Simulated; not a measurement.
# Ga4AsP3: properties of a relaxed candidate, part 2 of 3

This session takes a relaxed cell of Ga4AsP3 and sets out to compute bands, density of states and charges, tighten the relaxation, compute its phonons and get its elastic tensor.

DFT PBE, scalar-relativistic, plane waves, PAW. Earlier steps stand in the parts before.

## Step 5: A further run, with the input changed

Contents of input.yaml:

```yaml
crystal:
  lattice:
    - [3.9346742964, 0.0, 0.0]
    - [0.0, 3.9346742964, 0.0]
    - [0.0, 0.0, 11.129601924]
  atoms:
    - { symbol: Ga, position: [0.5, 0.0, 0.6320364258] }
    - { symbol: Ga, position: [0.0, 0.5, 0.8774326055] }
    - { symbol: Ga, position: [0.5, 0.0, 0.1225673945] }
    - { symbol: Ga, position: [0.0, 0.5, 0.3679635742] }
    - { symbol: P, position: [0.0, 0.0, 0.0] }
    - { symbol: P, position: [0.5, 0.5, 0.2453419962] }
    - { symbol: P, position: [0.5, 0.5, 0.7546580038] }
    - { symbol: As, position: [0.0, 0.0, 0.5] }
basis:
  ecutwfc: 420
kpoints:
  mp_grid: { grid: [8, 8, 4] }
hamiltonian:
  xc: pbe
  hubbard: { sites: [{ species: P, l: p, u_eff: 40.0 }] }
scf:
  occupations: { method: fixed }
  max_iter: 100
output:
  forces: true
  eigenvalues: true
  stress: true
```

The run is started by

```
dft run input.yaml --threads 1 --pin off --max-ram 2560MiB --backend cpu --events-out ev --progress --plain --runs-dir out
```

What it wrote, shortened:

```text
Warning: RAYON_NUM_THREADS=1 ignored (pool sized by the plan → 1); use --threads N
Ga: projections on atomic orbitals take those of the free atom [Ar] 3d10 4s2 4p1, of charge +0.00 (hamiltonian.pseudopotentials.projection_atoms); the dataset's partial waves leave at most 1.1e-6 of an orbital's norm unspanned inside its sphere
[...]
  atom   5  P      0.00000000     0.00000000     0.00000000
  atom   6  P      0.00000000     0.00000000    -0.33500877
  atom   7  P     -0.00000000     0.00000000     0.33500877
  atom   8  As    -0.00000000     0.00000000     0.00000000
[...]
--- Stress (GPa, compression-positive) ---
        2.531056       0.000000      -0.000000
        0.000000       2.531056       0.000000
       -0.000000       0.000000      -0.182351
  P = ⅓ Tr σ = 1.6266 GPa (16.266 kbar)
--- Band table (eV; the first three rows and the last of 45) ---
[...]
Occupation matrices written to <dir>
```

It took 35 s on 1 thread of Intel Xeon 6975P-C (Granite Rapids), shared host; peak memory 0.8 GiB.

## Step 6: Can this result be trusted?

The run converged and reported no error. Convergence says nothing about whether the input makes sense.

In the input, hamiltonian.hubbard.sites is [{species: P, l: p, u_eff: 40.0}]. The U is far outside the few eV that correlated shells need; it reshapes the shell's occupations.

To undo it: delete hamiltonian.hubbard.sites.

```csv
run,ending,energy change,pressure (GPa),gap (eV),force (eV/Å),cycles,time
step 4,converged,0,0.0,1.16,0.00,14,48 s
altered,converged,+7.91 eV/atom (U changed: no physical gain or loss),1.6,1.45,0.98,14,35 s
```

Changing the Hubbard U moves the energy by +7.91 eV/atom, and the pressure goes from 0.0 to 1.6 GPa, the gap on the mesh goes from 1.16 to 1.45 eV and the largest force goes from 0.00 to 0.98 eV/Å. The U term adds an energy of its own, so the shift says nothing about which run is better. 

## Step 7: Phonons on a q mesh

Contents of input.yaml:

```yaml
crystal:
  lattice:
    - [3.9346742964, 0.0, 0.0]
    - [0.0, 3.9346742964, 0.0]
    - [0.0, 0.0, 11.129601924]
  atoms:
    - { symbol: Ga, position: [0.5, 0.0, 0.6320364258] }
    - { symbol: Ga, position: [0.0, 0.5, 0.8774326055] }
    - { symbol: Ga, position: [0.5, 0.0, 0.1225673945] }
    - { symbol: Ga, position: [0.0, 0.5, 0.3679635742] }
    - { symbol: P, position: [0.0, 0.0, 0.0] }
    - { symbol: P, position: [0.5, 0.5, 0.2453419962] }
    - { symbol: P, position: [0.5, 0.5, 0.7546580038] }
    - { symbol: As, position: [0.0, 0.0, 0.5] }
basis:
  ecutwfc: 420
kpoints:
  mp_grid: { grid: [8, 8, 4] }
hamiltonian:
  xc: pbe
scf:
  occupations: { method: fixed }
output:
  eigenvalues: true
phonons:
  method: dfpt
  dielectric: true
  rigid_motions: translations
  eigenvectors: true
  qmesh: [2, 2, 1]
  temperatures: { t_max: 1000, t_step: 100 }
  qpath:
    path:
      - [[0.0, 0.0, 0.0], [0.0, 0.5, 0.0], [0.5, 0.5, 0.0], [0.0, 0.0, 0.0], [0.0, 0.0, 0.5], [0.0, 0.5, 0.5], [0.5, 0.5, 0.5], [0.0, 0.0, 0.5]]
      - [[0.0, 0.5, 0.0], [0.0, 0.5, 0.5]]
      - [[0.5, 0.5, 0.0], [0.5, 0.5, 0.5]]
    npoints: 8
```

The run is started by

```
dft run input.yaml --threads 1 --pin off --max-ram 2560MiB --backend cpu --events-out ev --progress --plain --runs-dir out
```

What it wrote:

```text
Warning: phonons: the dynamical matrix that this run interpolates holds no multipole term above the dipole-dipole one, and a site of this crystal is no centre of inversion, so its interpolated transverse optical and acoustic branches and sound speeds can stay off near Gamma, and the density of states and the thermodynamics with them. What a run solves at a wave vector of phonons.qpoints, Gamma apart, where the deck admits one, is free of this, and under fd what a larger phonons.supercell samples
Warning: RAYON_NUM_THREADS=1 ignored (pool sized by the plan → 1); use --threads N
[... 10 set-up lines as earlier in the session ...]
Crystal: 8 atoms, lattice volume = 172.305 Å³
Basis set: ecut = 420 eV, 3413 PW (Γ), exchange–correlation on 54×54×150 points (8 copies of the dense FFT grid, shifted against one another)
Bands: 50, of which v1, the nominal top of the filled ones, is band 41 counted from 1 (40 counted from 0)
[... 1 set-up line as earlier in the session ...]
k-points: 132 of 256 (irreducible under 1 space group operation, time reversal used)
[... 10 set-up lines as earlier in the session ...]
SCF iter   1: F=—  HF=-22258.491456 eV  |F-HF|=—  |Δ(HF+E_count)|=         —  Δρ=1.52e-3  dr2=6.74e-3  ethr=1.77e-3  ⟨swp⟩=5.6  Hψ=22361  notcnv=0  defer=766
preconditioner: auto → Resta (q_TF=auto, 2.411 Å⁻¹)  ε∞=3.9  [insulator: Δε(μ)=1.161 eV  Ē_g=13.993 eV  n_scr=48 (ndim 8)  ℏωp=24.0 eV  f_vac=0.032  ε∞_Penn≈3.9]
SCF iter   2: F=—  HF=-22258.484645 eV  |F-HF|=—  |Δ(HF+E_count)|=   6.81e-3  Δρ=1.00e-3  dr2=2.08e-3  ethr=8.21e-6  ⟨swp⟩=3.0  Hψ=13394  notcnv=0  defer=924
SCF iter   3: F=—  HF=-22258.484515 eV  |F-HF|=—  |Δ(HF+E_count)|=   1.30e-4  Δρ=4.38e-4  dr2=5.67e-4  ethr=2.54e-6  ⟨swp⟩=2.0  Hψ=11141  notcnv=0  defer=924
SCF iter   4: F=—  HF=-22258.484656 eV  |F-HF|=—  |Δ(HF+E_count)|=   1.41e-4  Δρ=1.77e-4  dr2=6.72e-5  ethr=6.91e-7  ⟨swp⟩=2.0  Hψ=8399  notcnv=0  defer=924
SCF iter   5: F=—  HF=-22258.484720 eV  |F-HF|=—  |Δ(HF+E_count)|=   6.43e-5  Δρ=4.44e-5  dr2=5.65e-6  ethr=8.20e-8  ⟨swp⟩=2.0  Hψ=10877  notcnv=0  defer=877
SCF iter   6: F=—  HF=-22258.484729 eV  |F-HF|=—  |Δ(HF+E_count)|=   8.55e-6  Δρ=1.24e-5  dr2=9.81e-7  ethr=6.89e-9  ⟨swp⟩=2.2  Hψ=11654  notcnv=0  defer=866
SCF iter   7: F=—  HF=-22258.484729 eV  |F-HF|=—  |Δ(HF+E_count)|=   2.30e-7  Δρ=4.43e-6  dr2=3.29e-8  ethr=1.20e-9  ⟨swp⟩=2.3  Hψ=11606  notcnv=0  defer=867
SCF iter   8: F=—  HF=-22258.484729 eV  |F-HF|=—  |Δ(HF+E_count)|=   5.55e-8  Δρ=1.84e-6  dr2=4.35e-9  ethr=4.01e-11  ⟨swp⟩=2.9  Hψ=12219  notcnv=0  defer=868
SCF iter   9: F=—  HF=-22258.484729 eV  |F-HF|=—  |Δ(HF+E_count)|=  8.00e-11  Δρ=7.65e-7  dr2=6.68e-10  ethr=5.31e-12  ⟨swp⟩=2.0  Hψ=10877  notcnv=0  defer=868
SCF iter  10: F=-22258.484729 eV  HF=-22258.484729 eV  |F-HF|=8.73e-11  |Δ(HF+E_count)|=  5.38e-10  Δρ=1.72e-7  dr2=6.40e-11  ethr=1.00e-12  ⟨swp⟩=15.5  Hψ=48528  notcnv=0
SCF 1 converged in 10 iterations: F = -22258.484729 eV  dr2 = 6.40e-11
DFPT response loops at Γ: preconditioner auto → Resta (q_TF=auto, 2.411 Å⁻¹)  ε∞=7.2 (no band partly filled); β = 1.00, the filter's whole step (`scf.mixing.beta` (0.50) is not read by the response loops at its default; to damp them type it under 1.00, their step now; it binds the ground state too); Broyden in place of MSR1
the run's response loops start from zero, take more passes and end by a threshold: the memory limit or budget leaves too little room for the subspace of the ground state's own states beside the solves, or none could be made (phonons.method)
WARN: field response: the 8×8×4 k-mesh looks too coarse for the field response at k = (0.0000, 0.0000, 0.0000), direct gap 1.165 eV: take ε∞, Z* and everything formed from them as unconverged in the mesh. The response there varies over an interband length of 3.65 Å as this mesh's differences read it, which a coarse mesh reads short; the mesh's real-space period, 31.5 Å, is under 14 times that, 51.1 Å: for the points inside a basis there was no room: the run's memory limit does not hold the making of the basis; else type a denser kpoints.mp_grid, and compare
NSCF: frozen V_eff on 45 k-points
NSCF: frozen V_eff on 150 k-points
DFPT response loops at q = (0, -0.5, 0) (fractional): mixed as the last ones told, above
```

It took 48 min on 1 thread of Intel Xeon 6975P-C (Granite Rapids), shared host.

It was stopped at the time limit.

## Step 8: Zone-centre modes

Changes to input.yaml since step 7:

```diff
@@ -29,9 +29 @@
   eigenvectors: true
-  qmesh: [2, 2, 1]
-  temperatures: { t_max: 1000, t_step: 100 }
-  qpath:
-    path:
-      - [[0.0, 0.0, 0.0], [0.0, 0.5, 0.0], [0.5, 0.5, 0.0], [0.0, 0.0, 0.0], [0.0, 0.0, 0.5], [0.0, 0.5, 0.5], [0.5, 0.5, 0.5], [0.0, 0.0, 0.5]]
-      - [[0.0, 0.5, 0.0], [0.0, 0.5, 0.5]]
-      - [[0.5, 0.5, 0.0], [0.5, 0.5, 0.5]]
-    npoints: 8
```

The run is started by

```
dft run input.yaml --threads 1 --pin off --max-ram 2560MiB --backend cpu --events-out ev --progress --plain --runs-dir out
```

What it wrote:

```text
Warning: RAYON_NUM_THREADS=1 ignored (pool sized by the plan → 1); use --threads N
[... 10 set-up lines as earlier in the session ...]
Crystal: 8 atoms, lattice volume = 172.305 Å³
Basis set: ecut = 420 eV, 3413 PW (Γ), exchange–correlation on 54×54×150 points (8 copies of the dense FFT grid, shifted against one another)
Bands: 50, of which v1, the nominal top of the filled ones, is band 41 counted from 1 (40 counted from 0)
[... 1 set-up line as earlier in the session ...]
k-points: 132 of 256 (irreducible under 1 space group operation, time reversal used)
[... 10 set-up lines as earlier in the session ...]
SCF iter   1: F=—  HF=-22258.491456 eV  |F-HF|=—  |Δ(HF+E_count)|=         —  Δρ=1.52e-3  dr2=6.74e-3  ethr=1.77e-3  ⟨swp⟩=5.6  Hψ=22361  notcnv=0  defer=766
preconditioner: auto → Resta (q_TF=auto, 2.411 Å⁻¹)  ε∞=3.9  [insulator: Δε(μ)=1.161 eV  Ē_g=13.993 eV  n_scr=48 (ndim 8)  ℏωp=24.0 eV  f_vac=0.032  ε∞_Penn≈3.9]
SCF iter   2: F=—  HF=-22258.484645 eV  |F-HF|=—  |Δ(HF+E_count)|=   6.81e-3  Δρ=1.00e-3  dr2=2.08e-3  ethr=8.21e-6  ⟨swp⟩=3.0  Hψ=13394  notcnv=0  defer=924
SCF iter   3: F=—  HF=-22258.484515 eV  |F-HF|=—  |Δ(HF+E_count)|=   1.30e-4  Δρ=4.38e-4  dr2=5.67e-4  ethr=2.54e-6  ⟨swp⟩=2.0  Hψ=11141  notcnv=0  defer=924
SCF iter   4: F=—  HF=-22258.484656 eV  |F-HF|=—  |Δ(HF+E_count)|=   1.41e-4  Δρ=1.77e-4  dr2=6.72e-5  ethr=6.91e-7  ⟨swp⟩=2.0  Hψ=8399  notcnv=0  defer=924
SCF iter   5: F=—  HF=-22258.484720 eV  |F-HF|=—  |Δ(HF+E_count)|=   6.43e-5  Δρ=4.44e-5  dr2=5.65e-6  ethr=8.20e-8  ⟨swp⟩=2.0  Hψ=10877  notcnv=0  defer=877
SCF iter   6: F=—  HF=-22258.484729 eV  |F-HF|=—  |Δ(HF+E_count)|=   8.55e-6  Δρ=1.24e-5  dr2=9.81e-7  ethr=6.89e-9  ⟨swp⟩=2.2  Hψ=11654  notcnv=0  defer=866
SCF iter   7: F=—  HF=-22258.484729 eV  |F-HF|=—  |Δ(HF+E_count)|=   2.30e-7  Δρ=4.43e-6  dr2=3.29e-8  ethr=1.20e-9  ⟨swp⟩=2.3  Hψ=11606  notcnv=0  defer=867
SCF iter   8: F=—  HF=-22258.484729 eV  |F-HF|=—  |Δ(HF+E_count)|=   5.55e-8  Δρ=1.84e-6  dr2=4.35e-9  ethr=4.01e-11  ⟨swp⟩=2.9  Hψ=12219  notcnv=0  defer=868
SCF iter   9: F=—  HF=-22258.484729 eV  |F-HF|=—  |Δ(HF+E_count)|=  8.00e-11  Δρ=7.65e-7  dr2=6.68e-10  ethr=5.31e-12  ⟨swp⟩=2.0  Hψ=10877  notcnv=0  defer=868
SCF iter  10: F=-22258.484729 eV  HF=-22258.484729 eV  |F-HF|=8.73e-11  |Δ(HF+E_count)|=  5.38e-10  Δρ=1.72e-7  dr2=6.40e-11  ethr=1.00e-12  ⟨swp⟩=15.5  Hψ=48528  notcnv=0
SCF 1 converged in 10 iterations: F = -22258.484729 eV  dr2 = 6.40e-11
DFPT response loops at Γ: preconditioner auto → Resta (q_TF=auto, 2.411 Å⁻¹)  ε∞=7.2 (no band partly filled); β = 1.00, the filter's whole step (`scf.mixing.beta` (0.50) is not read by the response loops at its default; to damp them type it under 1.00, their step now; it binds the ground state too); Broyden in place of MSR1
the run's response loops start from zero, take more passes and end by a threshold: the memory limit or budget leaves too little room for the subspace of the ground state's own states beside the solves, or none could be made (phonons.method)
WARN: field response: the 8×8×4 k-mesh looks too coarse for the field response at k = (0.0000, 0.0000, 0.0000), direct gap 1.165 eV: take ε∞, Z* and everything formed from them as unconverged in the mesh. The response there varies over an interband length of 3.65 Å as this mesh's differences read it, which a coarse mesh reads short; the mesh's real-space period, 31.5 Å, is under 14 times that, 51.1 Å: for the points inside a basis there was no room: the run's memory limit does not hold the making of the basis; else type a denser kpoints.mp_grid, and compare
```

Wall time 16 min (1 thread of Intel Xeon 6975P-C (Granite Rapids), shared host).

The run hit its time limit, so its numbers aren't used.

[end of part 2 of 3]
